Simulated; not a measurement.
**C2H6O2SW: a spread of methods and bases**

Aim: run C2H6O2SW under a spread of inputs, and see what each costs and gives.

Computed with an electronic-structure code, Gaussian basis. Level: the settings change from run to run.

### 1 The molecule

The structure was relaxed beforehand with PBE0-D4 in a triple-zeta def2 set. W takes a core potential in def2 sets; no spin-orbit term is included.

SMILES `C[O][W]([CH3])(=[O])=[S]`, 12 atoms, charge 0, spin multiplicity 1.

Atoms are counted from 1 here; the program's logs count them from 0.

Bond lengths: C1–O2 1.407 Å, C1–H7 1.092 Å, C1–H8 1.092 Å, C1–H9 1.092 Å, O2–W3 1.846 Å, W3–C4 2.106 Å, W3–O5 1.700 Å, W3–S6 2.136 Å, C4–H10 1.092 Å, C4–H11 1.093 Å, C4–H12 1.095 Å. Angles: O2–C1–H7 110.7°, O2–C1–H8 108.4°, O2–C1–H9 109.4°, H7–C1–H8 109.6°, H7–C1–H9 109.7°, H8–C1–H9 109.1°, C1–O2–W3 144.7°, O2–W3–C4 108.2°, O2–W3–O5 112.6°, O2–W3–S6 113.5°, C4–W3–O5 104.8°, C4–W3–S6 106.0°, O5–W3–S6 111.1°, W3–C4–H10 110.6°, W3–C4–H11 110.3°, W3–C4–H12 108.8°, H10–C4–H11 108.8°, H10–C4–H12 108.7° and more.

### 2 LC-wPBE/def2-SVP

This run has a grid of angular degree 47, a point charge of -1.00 e beside it.

Input file in.yaml:

```yaml
crystal:
  periodic: [false, false, false]
  atoms:
    - {symbol: C, position_ang: [-0.716231, -0.907662, 2.050677]}
    - {symbol: O, position_ang: [0.128574, -0.453861, 1.020574]}
    - {symbol: W, position_ang: [0.411700, 0.890803, -0.212383]}
    - {symbol: C, position_ang: [0.539432, 0.015963, -2.123753]}
    - {symbol: O, position_ang: [1.905093, 1.674213, 0.005866]}
    - {symbol: S, position_ang: [-1.187600, 2.302964, -0.316715]}
    - {symbol: H, position_ang: [-1.697649, -0.432914, 1.981598]}
    - {symbol: H, position_ang: [-0.825482, -1.989945, 1.955882]}
    - {symbol: H, position_ang: [-0.263534, -0.678342, 3.017710]}
    - {symbol: H, position_ang: [0.743856, 0.775976, -2.880845]}
    - {symbol: H, position_ang: [-0.397777, -0.487822, -2.373348]}
    - {symbol: H, position_ang: [1.359619, -0.709373, -2.125263]}
basis:
  gaussian: {orbitals: def2-SVP, final_grid: {core_spheres: 20, valence_spheres: 16, degree: 47}, point_charges: [{charge: -1.00, position_ang: [6.848, 0.151, -0.273]}]}
hamiltonian: {xc: {name: LC-wPBE}}
output: {forces: true}
```

Run with:

```sh
> dft run in.yaml --threads 4 --pin off --events-out ev --progress --plain --max-ram 11315MiB
```

The log of the run, cut to the lines that bear on the results:

```text
Functional definition: LC-wPBE
  name "LC-wPBE"
  cite "Vydrov & Scuseria, J. Chem. Phys. 125, 234109 (2006) doi:10.1063/1.2409292"
  cite "Heyd & Scuseria, J. Chem. Phys. 120, 7274 (2004) doi:10.1063/1.1668634"
  cite "Ernzerhof & Perdew, J. Chem. Phys. 109, 3313 (1998) doi:10.1063/1.476928"
  cite "Perdew, Burke & Ernzerhof, Phys. Rev. Lett. 77, 3865 (1996) doi:10.1103/PhysRevLett.77.3865"
  parent pbe
[...]
1462 factors; their error is unknown
455 factors; integrals over basis functions are off by at most 1.5e-5 eV
[...]
mean field -18915.54210941 eV, -695.1333511057 hartree, gradient 8.3e-5 eV, S^2 0.000000; 0 other end points of the search recorded, 0 dependent functions left out
[...]
reference -18915.54210942 eV, -695.1333511061 hartree; 32, 32 occupied and 104, 104 virtual orbitals, 1462 factors
Total energy: -18915.54210942 eV, -695.1333511061 hartree
Atom 0 at    -0.716231    -0.907662     2.050677 Å, force     0.340329     0.045843    -0.281916 eV/Å
Atom 1 at     0.128574    -0.453861     1.020574 Å, force    -0.258460     0.000389     0.139408 eV/Å
Atom 2 at     0.411700     0.890803    -0.212383 Å, force     1.226375     0.582038    -0.132968 eV/Å
Atom 3 at     0.539432     0.015963    -2.123753 Å, force    -0.059301     0.197524     0.437605 eV/Å
Atom 4 at     1.905093     1.674213     0.005866 Å, force    -1.232301    -0.476014    -0.183035 eV/Å
Atom 5 at    -1.187600     2.302964    -0.316715 Å, force     0.107254    -0.121276     0.017021 eV/Å
Atom 6 at    -1.697649    -0.432914     1.981598 Å, force    -0.249613     0.106884    -0.000151 eV/Å
Atom 7 at    -0.825482    -1.989945     1.955882 Å, force    -0.042015    -0.246358     0.014973 eV/Å
Atom 8 at    -0.263534    -0.678342     3.017710 Å, force     0.087501     0.035748     0.234139 eV/Å
Atom 9 at     0.743856     0.775976    -2.880845 Å, force     0.080352     0.160923    -0.178365 eV/Å
Atom 10 at    -0.397777    -0.487822    -2.373348 Å, force    -0.222953    -0.120763    -0.070463 eV/Å
Atom 11 at     1.359619    -0.709373    -2.125263 Å, force     0.207442    -0.116805     0.014800 eV/Å
Dipole moment:    -0.000004    -0.875222     0.158131 e Å
```

It took 4.5 s on 4 threads of Arm Neoverse V1, shared host; peak memory 0.29 GiB.

Largest force 1.364 eV/Å, dipole 4.27 D.

### 3 BHLYP/def2-SVP

Set apart from the defaults: multiplicity 3, atoms shaken by 0.08 Å.

Input file in.yaml:

```yaml
crystal:
  periodic: [false, false, false]
  atoms:
    - {symbol: C, position_ang: [-0.701480, -0.974832, 2.148764]}
    - {symbol: O, position_ang: [0.204297, -0.341472, 0.977511]}
    - {symbol: W, position_ang: [0.438595, 0.944506, -0.248468]}
    - {symbol: C, position_ang: [0.552481, -0.016606, -2.045566]}
    - {symbol: O, position_ang: [1.809330, 1.661045, 0.065720]}
    - {symbol: S, position_ang: [-1.184731, 2.354052, -0.244095]}
    - {symbol: H, position_ang: [-1.600355, -0.450366, 2.079795]}
    - {symbol: H, position_ang: [-0.851137, -1.824315, 1.897554]}
    - {symbol: H, position_ang: [-0.262449, -0.703197, 2.957709]}
    - {symbol: H, position_ang: [0.696871, 0.738664, -2.827663]}
    - {symbol: H, position_ang: [-0.393377, -0.471105, -2.418986]}
    - {symbol: H, position_ang: [1.275543, -0.633223, -2.031290]}
basis:
  gaussian: {orbitals: def2-SVP}
magnetization: {spin_polarized: true, initial_magnetization: 2}
hamiltonian: {xc: {name: BHLYP}}
output: {forces: true}
```

Same command.

The log of the run, cut to the lines that bear on the results:

```text
Functional definition: BHLYP
  name "BHLYP"
  cite "Becke, J. Chem. Phys. 98, 1372 (1993) doi:10.1063/1.464304"
  cite "Becke, Phys. Rev. A 38, 3098 (1988) doi:10.1103/PhysRevA.38.3098"
  cite "Lee, Yang & Parr, Phys. Rev. B 37, 785 (1988) doi:10.1103/PhysRevB.37.785"
[...]
1326 factors; integrals over basis functions are off by at most 1.3e-3 eV
[...]
mean field -18908.33056371 eV, -694.8683316896 hartree, gradient 3.5e-6 eV, S^2 2.008333; 6 other end points of the search recorded, 0 dependent functions left out
[...]
reference -18908.33078238 eV, -694.8683397257 hartree; 33, 31 occupied and 103, 105 virtual orbitals, 1326 factors
Total energy: -18908.33078238 eV, -694.8683397257 hartree
Atom 0 at    -0.701480    -0.974832     2.148764 Å, force     1.422197    10.843025    -5.434033 eV/Å
Atom 1 at     0.204297    -0.341472     0.977511 Å, force    -3.067324    -3.421254     4.687808 eV/Å
Atom 2 at     0.438595     0.944506    -0.248468 Å, force    -3.125612    -6.795793    -0.542505 eV/Å
Atom 3 at     0.552481    -0.016606    -2.045566 Å, force    -6.330334     4.804965    -2.480712 eV/Å
Atom 4 at     1.809330     1.661045     0.065720 Å, force     8.540572     5.469228     0.897449 eV/Å
Atom 5 at    -1.184731     2.354052    -0.244095 Å, force    -4.442005     4.103009    -0.188260 eV/Å
Atom 6 at    -1.600355    -0.450366     2.079795 Å, force    -1.669900     1.037638    -0.171285 eV/Å
Atom 7 at    -0.851137    -1.824315     1.897554 Å, force    -1.320992   -11.716699    -2.708053 eV/Å
Atom 8 at    -0.262449    -0.703197     2.957709 Å, force     3.393059     1.025403     5.665855 eV/Å
Atom 9 at     0.696871     0.738664    -2.827663 Å, force     0.487018    -0.036215    -0.108588 eV/Å
Atom 10 at    -0.393377    -0.471105    -2.418986 Å, force     0.442745    -0.141473     0.595445 eV/Å
Atom 11 at     1.275543    -0.633223    -2.031290 Å, force     5.670574    -5.171836    -0.213121 eV/Å
Dipole moment:    -0.507626    -0.552557     0.358492 e Å
```

It took 16 s on 4 threads of Arm Neoverse V1, shared host; peak memory 0.48 GiB.

Largest force 12.212 eV/Å, dipole 3.99 D, ⟨S²⟩ 2.008.

### 4 PBE0/def2-mTZVPP

This run has charge +1, multiplicity 2, a point charge of 2.00 e beside it, D3(BJ) with three-body dispersion.

Input file in.yaml:

```yaml
crystal:
  periodic: [false, false, false]
  atoms:
    - {symbol: C, position_ang: [-0.716231, -0.907662, 2.050677]}
    - {symbol: O, position_ang: [0.128574, -0.453861, 1.020574]}
    - {symbol: W, position_ang: [0.411700, 0.890803, -0.212383]}
    - {symbol: C, position_ang: [0.539432, 0.015963, -2.123753]}
    - {symbol: O, position_ang: [1.905093, 1.674213, 0.005866]}
    - {symbol: S, position_ang: [-1.187600, 2.302964, -0.316715]}
    - {symbol: H, position_ang: [-1.697649, -0.432914, 1.981598]}
    - {symbol: H, position_ang: [-0.825482, -1.989945, 1.955882]}
    - {symbol: H, position_ang: [-0.263534, -0.678342, 3.017710]}
    - {symbol: H, position_ang: [0.743856, 0.775976, -2.880845]}
    - {symbol: H, position_ang: [-0.397777, -0.487822, -2.373348]}
    - {symbol: H, position_ang: [1.359619, -0.709373, -2.125263]}
basis:
  gaussian: {orbitals: def2-mTZVPP, point_charges: [{charge: 2.00, position_ang: [4.456, -0.208, -0.072]}]}
total_charge: 1
magnetization: {spin_polarized: true, initial_magnetization: 1}
hamiltonian: {xc: {name: PBE0}, dispersion: d3bjatm}
output: {forces: true}
```

Launched as before.

The log of the run, cut to the lines that bear on the results:

```text
Functional definition: PBE0
  name "PBE0"
  cite "Adamo & Barone, J. Chem. Phys. 110, 6158 (1999) doi:10.1063/1.478522"
  cite "Perdew, Burke & Ernzerhof, Phys. Rev. Lett. 77, 3865 (1996) doi:10.1103/PhysRevLett.77.3865"
  parent pbe
[...]
1725 factors; integrals over basis functions are off by at most 1.2e-3 eV
[...]
mean field -18908.00846181 eV, -694.8564946632 hartree, gradient 2.6e-5 eV, S^2 0.760904; 2 other end points of the search recorded, 0 dependent functions left out
[...]
reference -18908.00849794 eV, -694.8564959909 hartree; 32, 31 occupied and 147, 148 virtual orbitals, 1725 factors
Total energy: -18908.29171250 eV, -694.8669039339 hartree
Atom 0 at    -0.716231    -0.907662     2.050677 Å, force    -0.895809    -0.557216     1.039969 eV/Å
Atom 1 at     0.128574    -0.453861     1.020574 Å, force     0.945416     1.553001    -1.741599 eV/Å
Atom 2 at     0.411700     0.890803    -0.212383 Å, force     0.012966    -3.387706     0.518385 eV/Å
Atom 3 at     0.539432     0.015963    -2.123753 Å, force     0.125122     0.324629     0.617379 eV/Å
Atom 4 at     1.905093     1.674213     0.005866 Å, force     1.810820    -0.249820     0.099906 eV/Å
Atom 5 at    -1.187600     2.302964    -0.316715 Å, force    -2.044392     2.114864    -0.180540 eV/Å
Atom 6 at    -1.697649    -0.432914     1.981598 Å, force     0.035531    -0.031946    -0.058927 eV/Å
Atom 7 at    -0.825482    -1.989945     1.955882 Å, force     0.034367    -0.033280    -0.069798 eV/Å
Atom 8 at    -0.263534    -0.678342     3.017710 Å, force     0.092990     0.027161    -0.039638 eV/Å
Atom 9 at     0.743856     0.775976    -2.880845 Å, force     0.017937     0.153212    -0.116853 eV/Å
Atom 10 at    -0.397777    -0.487822    -2.373348 Å, force    -0.107024    -0.191511    -0.004202 eV/Å
Atom 11 at     1.359619    -0.709373    -2.125263 Å, force    -0.064191    -0.252086    -0.158947 eV/Å
Dipole moment:    -1.840302    -0.134063     0.070867 e Å
```

It took 12 s on 4 threads of Arm Neoverse V1, shared host; peak memory 0.69 GiB.

Largest force 3.427 eV/Å, ⟨S²⟩ 0.761.

### 5 BLYP/ANO-RCC-VTZP

Set apart from the defaults: charge -1, multiplicity 2, restricted open-shell orbitals, high accuracy.

in.yaml, as its differences from that of step 4:

```diff
@@ -16,6 +16,6 @@
 basis:
-  gaussian: {orbitals: def2-mTZVPP, point_charges: [{charge: 2.00, position_ang: [4.456, -0.208, -0.072]}]}
-total_charge: 1
-magnetization: {spin_polarized: true, initial_magnetization: 1}
-hamiltonian: {xc: {name: PBE0}, dispersion: d3bjatm}
-output: {forces: true}
+  gaussian: {orbitals: ANO-RCC-VTZP}
+total_charge: -1
+magnetization: {spin_polarized: false, initial_magnetization: 1}
+hamiltonian: {xc: {name: BLYP}}
+accuracy: high
```

Launched as before.

The log of the run, cut to the lines that bear on the results:

```text
Functional definition: BLYP
  name "BLYP"
  cite "Becke, Phys. Rev. A 38, 3098 (1988) doi:10.1103/PhysRevA.38.3098"
  cite "Lee, Yang & Parr, Phys. Rev. B 37, 785 (1988) doi:10.1103/PhysRevB.37.785"
[...]
6555 factors; integrals over basis functions are off by at most 5.9e-9 eV
[...]
mean field -456509.27585112 eV, -16776.4064544279 hartree, gradient 1.9e-8 eV, S^2 0.750000; 21 other end points of the search recorded, 0 dependent functions left out
reference -456509.27590743 eV, -16776.4064564972 hartree; 63, 62 occupied and 279, 280 virtual orbitals, 6555 factors
Total energy: -456509.27590743 eV, -16776.4064564972 hartree
Relativity: scalar
```

It took 7.5 min on 4 threads of Arm Neoverse V1, shared host; peak memory 5.8 GiB.

### 6 B3LYP/ANO-RCC-VTZP

Set apart from the defaults: charge +1, multiplicity 2, a point charge of -1.00 e beside it, D4 dispersion.

in.yaml, as its differences from that of step 5:

```diff
@@ -16,6 +16,6 @@
 basis:
-  gaussian: {orbitals: ANO-RCC-VTZP}
-total_charge: -1
-magnetization: {spin_polarized: false, initial_magnetization: 1}
-hamiltonian: {xc: {name: BLYP}}
-accuracy: high
+  gaussian: {orbitals: ANO-RCC-VTZP, point_charges: [{charge: -1.00, position_ang: [5.511, -0.299, -0.053]}]}
+total_charge: 1
+magnetization: {spin_polarized: true, initial_magnetization: 1}
+hamiltonian: {xc: {name: B3LYP}, dispersion: d4}
+output: {forces: true}
```

Same command.

The log of the run, cut to the lines that bear on the results:

```text
Functional definition: B3LYP
  name "B3LYP"
  cite "Stephens, Devlin, Chabalowski & Frisch, J. Phys. Chem. 98, 11623 (1994) doi:10.1021/j100096a001"
  cite "Becke, Phys. Rev. A 38, 3098 (1988) doi:10.1103/PhysRevA.38.3098"
  cite "Lee, Yang & Parr, Phys. Rev. B 37, 785 (1988) doi:10.1103/PhysRevB.37.785"
  cite "Vosko, Wilk & Nusair, Can. J. Phys. 58, 1200 (1980) doi:10.1139/p80-159"
[...]
2784 factors; their error is unknown
[...]
mean field -456484.98377514 eV, -16775.5137371014 hartree, gradient 3.1e-5 eV, S^2 0.771195; 4 other end points of the search recorded, 0 dependent functions left out
[...]
reference -456484.98415235 eV, -16775.5137509634 hartree; 62, 61 occupied and 280, 281 virtual orbitals, 2784 factors
Total energy: -456485.44205058 eV, -16775.5305784131 hartree
Relativity: scalar
[...]
Atom 2 at     0.411700     0.890803    -0.212383 Å, force     2.622124    -3.070198     0.495925 eV/Å
Atom 3 at     0.539432     0.015963    -2.123753 Å, force    -0.101010     0.137844     0.221038 eV/Å
Atom 4 at     1.905093     1.674213     0.005866 Å, force    -0.726091     0.208056    -0.072044 eV/Å
Atom 5 at    -1.187600     2.302964    -0.316715 Å, force    -1.494011     1.745717    -0.096374 eV/Å
Atom 6 at    -1.697649    -0.432914     1.981598 Å, force     0.094737    -0.055773    -0.020244 eV/Å
Atom 7 at    -0.825482    -1.989945     1.955882 Å, force     0.071250     0.119305    -0.040125 eV/Å
Atom 8 at    -0.263534    -0.678342     3.017710 Å, force     0.019686    -0.025258    -0.143816 eV/Å
Atom 9 at     0.743856     0.775976    -2.880845 Å, force     0.063539     0.034027     0.075853 eV/Å
Atom 10 at    -0.397777    -0.487822    -2.373348 Å, force    -0.011114    -0.021202     0.072327 eV/Å
Atom 11 at     1.359619    -0.709373    -2.125263 Å, force     0.059570     0.053397     0.123925 eV/Å
Dipole moment:    -0.319119    -0.356694     0.020801 e Å
```

Run time: 2 min. Hardware: 4 threads of Arm Neoverse V1, shared host; peak memory 3.2 GiB.

Largest force 4.068 eV/Å, ⟨S²⟩ 0.771.

### 7 MP2/x2c-TZVPPall

Set apart from the defaults: atoms shaken by 0.03 Å, correlated electrons set to outside_noble_gas.

Input file in.yaml:

```yaml
crystal:
  periodic: [false, false, false]
  atoms:
    - {symbol: C, position_ang: [-0.704309, -0.849849, 2.046527]}
    - {symbol: O, position_ang: [0.185570, -0.466265, 0.976745]}
    - {symbol: W, position_ang: [0.462722, 0.921311, -0.218572]}
    - {symbol: C, position_ang: [0.534585, 0.018790, -2.134543]}
    - {symbol: O, position_ang: [1.866669, 1.617657, 0.069118]}
    - {symbol: S, position_ang: [-1.175279, 2.279142, -0.287016]}
    - {symbol: H, position_ang: [-1.682575, -0.375937, 1.945291]}
    - {symbol: H, position_ang: [-0.819851, -1.909470, 1.892093]}
    - {symbol: H, position_ang: [-0.249845, -0.643173, 3.049498]}
    - {symbol: H, position_ang: [0.739929, 0.799480, -2.875024]}
    - {symbol: H, position_ang: [-0.441432, -0.478869, -2.423754]}
    - {symbol: H, position_ang: [1.330143, -0.685324, -2.169286]}
basis:
  gaussian: {orbitals: x2c-TZVPPall}
hamiltonian: {xc: {name: HF}}
correlation: {method: mp2, electrons: outside_noble_gas}
output: {forces: true}
```

The command is unchanged.

The log of the run, cut to the lines that bear on the results:

```text
Functional definition: HF
  name "HF"
  cite "Fock, Z. Phys. 61, 126 (1930) doi:10.1007/BF01340294"
  parent pbe
[...]
2318 factors; integrals over basis functions are off by at most 1.1e-3 eV
[...]
mean field -456284.71523854 eV, -16768.1540041282 hartree, gradient 1.4e-6 eV, S^2 0.000000; 0 other end points of the search recorded, 0 dependent functions left out
43 core orbitals not correlated: weight in the atoms' cores, before any rotation towards them, 0.970 or more for the frozen orbitals, at most 0.024 for the correlated occupied ones
reference -456284.71523854 eV, -16768.1540041282 hartree; 19, 19 occupied and 285, 285 virtual orbitals, 2318 factors
second order -34.41738586 eV of doubles, -0.00000000 eV of singles
[...]
Total energy: -456319.13262440 eV, -16769.4188197295 hartree
Relativity: scalar
[...]
Atom 2 at     0.462722     0.921311    -0.218572 Å, force    -8.376064    -5.576553    -1.683032 eV/Å
Atom 3 at     0.534585     0.018790    -2.134543 Å, force    -1.474316     0.481894    -0.746808 eV/Å
Atom 4 at     1.866669     1.617657     0.069118 Å, force     8.638567     4.680959     1.518812 eV/Å
Atom 5 at    -1.175279     2.279142    -0.287016 Å, force    -0.517569     0.899079     0.034969 eV/Å
Atom 6 at    -1.682575    -0.375937     1.945291 Å, force     0.264983     0.175294    -0.007632 eV/Å
Atom 7 at    -0.819851    -1.909470     1.892093 Å, force    -0.169580    -0.416923     0.378922 eV/Å
Atom 8 at    -0.249845    -0.643173     3.049498 Å, force    -0.334215    -0.094249    -1.068867 eV/Å
Atom 9 at     0.739929     0.799480    -2.875024 Å, force    -0.040387    -0.149764    -0.019189 eV/Å
Atom 10 at    -0.441432    -0.478869    -2.423754 Å, force     1.112459     0.603000     0.495117 eV/Å
Atom 11 at     1.330143    -0.685324    -2.169286 Å, force     0.731239    -0.735495    -0.038954 eV/Å
Dipole moment:    -0.128823    -0.602314     0.234025 e Å
```

Run time: 51 s. Hardware: 4 threads of Arm Neoverse V1, shared host; peak memory 1.9 GiB.

Largest force 10.202 eV/Å, dipole 3.16 D.

### 8 HSE06/ANO-RCC-VTZP

Options: charge +1, multiplicity 2, atoms shaken by 0.03 Å, finite nuclei, D4 dispersion, the search for lower states set to light.

Input file in.yaml:

```yaml
crystal:
  periodic: [false, false, false]
  atoms:
    - {symbol: C, position_ang: [-0.753415, -0.897927, 2.099586]}
    - {symbol: O, position_ang: [0.110440, -0.411708, 1.011109]}
    - {symbol: W, position_ang: [0.415154, 0.849286, -0.183336]}
    - {symbol: C, position_ang: [0.521016, -0.001204, -2.179292]}
    - {symbol: O, position_ang: [1.884022, 1.708346, 0.002648]}
    - {symbol: S, position_ang: [-1.166589, 2.350153, -0.297368]}
    - {symbol: H, position_ang: [-1.692825, -0.483512, 1.980998]}
    - {symbol: H, position_ang: [-0.836836, -1.987064, 2.011053]}
    - {symbol: H, position_ang: [-0.243943, -0.623863, 3.001184]}
    - {symbol: H, position_ang: [0.774121, 0.809783, -2.849393]}
    - {symbol: H, position_ang: [-0.417385, -0.469636, -2.417050]}
    - {symbol: H, position_ang: [1.364511, -0.673449, -2.106959]}
basis:
  gaussian: {orbitals: ANO-RCC-VTZP, nuclear_model: gaussian}
total_charge: 1
magnetization: {spin_polarized: true, initial_magnetization: 1}
hamiltonian: {xc: {name: HSE06}, dispersion: d4}
scf: {lower_state_search: light}
output: {forces: true}
```

Same command.

The log of the run:

```text
Functional definition: HSE06
  name "HSE06"
  cite "Heyd, Scuseria & Ernzerhof, J. Chem. Phys. 118, 8207 (2003) doi:10.1063/1.1564060"
  cite "Krukau, Vydrov, Izmaylov & Scuseria, J. Chem. Phys. 125, 224106 (2006) doi:10.1063/1.2404663"
  cite "Heyd & Scuseria, J. Chem. Phys. 120, 7274 (2004) doi:10.1063/1.1668634"
  cite "Ernzerhof & Perdew, J. Chem. Phys. 109, 3313 (1998) doi:10.1063/1.476928"
  cite "Perdew, Burke & Ernzerhof, Phys. Rev. Lett. 77, 3865 (1996) doi:10.1103/PhysRevLett.77.3865"
  parent pbe
  parameter a = 0.25
  parameter omega = 0.11/bohr
  # The whole range is PBE's own exchange, as in plane waves. The composition of these papers is wPBEh.
  exchange = pbe_x - a*pbe_x_sr(omega) + a*exact_x_sr(omega)
  correlation = pbe_c
2849 factors; their error is unknown
153 factors; integrals over basis functions are off by at most 1.7e-6 eV
mean field evaluation 1: about -456366.7660 eV, gradient 8.7e1 eV
mean field evaluation 2: about -456103.0026 eV, gradient 2.5e2 eV
mean field evaluation 4: about -456371.0985 eV, gradient 7.1e1 eV
mean field evaluation 8: about -456394.9664 eV, gradient 3.6e0 eV
mean field evaluation 16: about -456395.6170 eV, gradient 5.1e-2 eV
mean field evaluation 32: about -456395.6171 eV, gradient 3.5e-5 eV
mean field -456395.61707594 eV, -16772.2295714807 hartree, gradient 3.5e-5 eV, S^2 0.770086; 2 other end points of the search recorded, 0 dependent functions left out
the calculation of the forces begins
reference -456395.61714782 eV, -16772.2295741222 hartree; 62, 61 occupied and 280, 281 virtual orbitals, 2849 factors
Total energy: -456395.84774130 eV, -16772.2380482763 hartree
Relativity: scalar
Atom 0 at    -0.753415    -0.897927     2.099586 Å, force     2.206406    -1.235517    -0.660570 eV/Å
Atom 1 at     0.110440    -0.411708     1.011109 Å, force    -0.871875    -1.065333     1.030793 eV/Å
Atom 2 at     0.415154     0.849286    -0.183336 Å, force     2.272422     0.753552    -2.014580 eV/Å
Atom 3 at     0.521016    -0.001204    -2.179292 Å, force     0.220733     1.014858     2.024466 eV/Å
Atom 4 at     1.884022     1.708346     0.002648 Å, force    -1.610102    -0.905749    -0.080040 eV/Å
Atom 5 at    -1.166589     2.350153    -0.297368 Å, force    -0.507976     0.692572    -0.002732 eV/Å
Atom 6 at    -1.692825    -0.483512     1.980998 Å, force    -1.851258     1.074626    -0.104722 eV/Å
Atom 7 at    -0.836836    -1.987064     2.011053 Å, force     0.285538     0.242692    -0.073865 eV/Å
Atom 8 at    -0.243943    -0.623863     3.001184 Å, force     0.013701     0.122214     0.576575 eV/Å
Atom 9 at     0.774121     0.809783    -2.849393 Å, force    -0.033952     0.219672    -0.271558 eV/Å
Atom 10 at    -0.417385    -0.469636    -2.417050 Å, force    -0.308783    -0.372201    -0.229420 eV/Å
Atom 11 at     1.364511    -0.673449    -2.106959 Å, force     0.185145    -0.541386    -0.194347 eV/Å
Dipole moment:    -0.744800    -0.450124     0.184440 e Å
```

It took 1.7 min on 4 threads of Arm Neoverse V1, shared host; peak memory 3.5 GiB.

Largest force 3.129 eV/Å, ⟨S²⟩ 0.770.

(Part 1 of 2 ends here.)
